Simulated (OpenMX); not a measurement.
## CrN in OpenMX: convergence with criterion

Input of the first run (criterion 1.0e-3); the others differ in this setting and in those tied to it:

The input CrN.dat:

```
System.CurrrentDirectory             ./
System.Name                          CrN
DATA.PATH                            ./DFT_DATA13
level.of.stdout                      1
level.of.fileout                     0
Species.Number                       2
<Definition.of.Atomic.Species
  Cr  Cr6.0-s2p2d1           Cr_PBE13
  N   N6.0-s2p2              N_PBE13
Definition.of.Atomic.Species>

Atoms.Number                         2
Atoms.SpeciesAndCoordinates.Unit     AU
<Atoms.SpeciesAndCoordinates
    1  Cr    6.4622287837    6.2951204901    6.2256673267   8.500  5.500
    2  N     0.0718933984   -0.0984366706   -0.1440320675   2.500  2.500
Atoms.SpeciesAndCoordinates>

Atoms.UnitVectors.Unit               AU
<Atoms.UnitVectors
     0.0000000000    4.1571295488    4.1571295488
     4.1571295488    0.0000000000    4.1571295488
     4.1571295488    4.1571295488    0.0000000000
Atoms.UnitVectors>

scf.XcType                           GGA-PBE
scf.SpinPolarization                 on
scf.ElectronicTemperature            580.226
scf.energycutoff                     400.0
scf.maxIter                          160
scf.EigenvalueSolver                 band
scf.Kgrid                            7 7 7
scf.Mixing.Type                      rmm-diisk
scf.Init.Mixing.Weight               0.01
scf.Min.Mixing.Weight                0.001
scf.Max.Mixing.Weight                0.2
scf.Mixing.History                   40
scf.Mixing.StartPulay                15
scf.criterion                        1.0e-3
scf.stress.tensor                    on
MD.Type                              nomd
```

Potentials or basis: OpenMX 2013 PBE set, Cr6.0-s2p2d1, N6.0-s2p2, grid cutoff 400 Ry.

Run with:

```sh
$ openmx CrN.dat -nt 1 > CrN.std
```

The cell isn't the ideal one: atoms moved at random, drawn with an rms of 0.1 Å.

The cell comes from a database or a generator and needn't be the stable form of this composition.

Hardware: 1 thread of AMD EPYC 7R43 64-Core Processor (Zen 3), on a shared host.

| criterion | energy less the tightest run, at zero smearing (meV/atom) | SCF cycles | CPU time (s) | peak memory (GiB) |
| --- | --- | --- | --- | --- |
| 1.0e-3 | -0.17 | 24 | 55 | 0.37 |
| 1.0e-4 | -0.02 | 25 | 55 | 0.37 |
| 1.0e-5 | -0.02 | 26 | 57 | 0.37 |
| 1.0e-6 | 0.00 | 28 | 62 | 0.37 |
| 1.0e-7 | 0.00 | 31 | 70 | 0.37 |
| 1.0e-8 | 0.00 | 33 | 70 | 0.37 |
| 1.0e-9 | 0.00 | 34 | 73 | 0.37 |
| 1.0e-10 | 0.00 | 36 | 78 | 0.37 |

Against the tightest run, the energy stays within 1 meV/atom from 1.0e-3 on. The tightest run that finished is the yardstick and may itself not be fully converged.

Caveat, for the tightest run too: the basis of atomic orbitals isn't converged, which shifts pressures, moduli and gaps; a cell with one magnetic atom can't hold antiferromagnetic order, which such compounds often take.
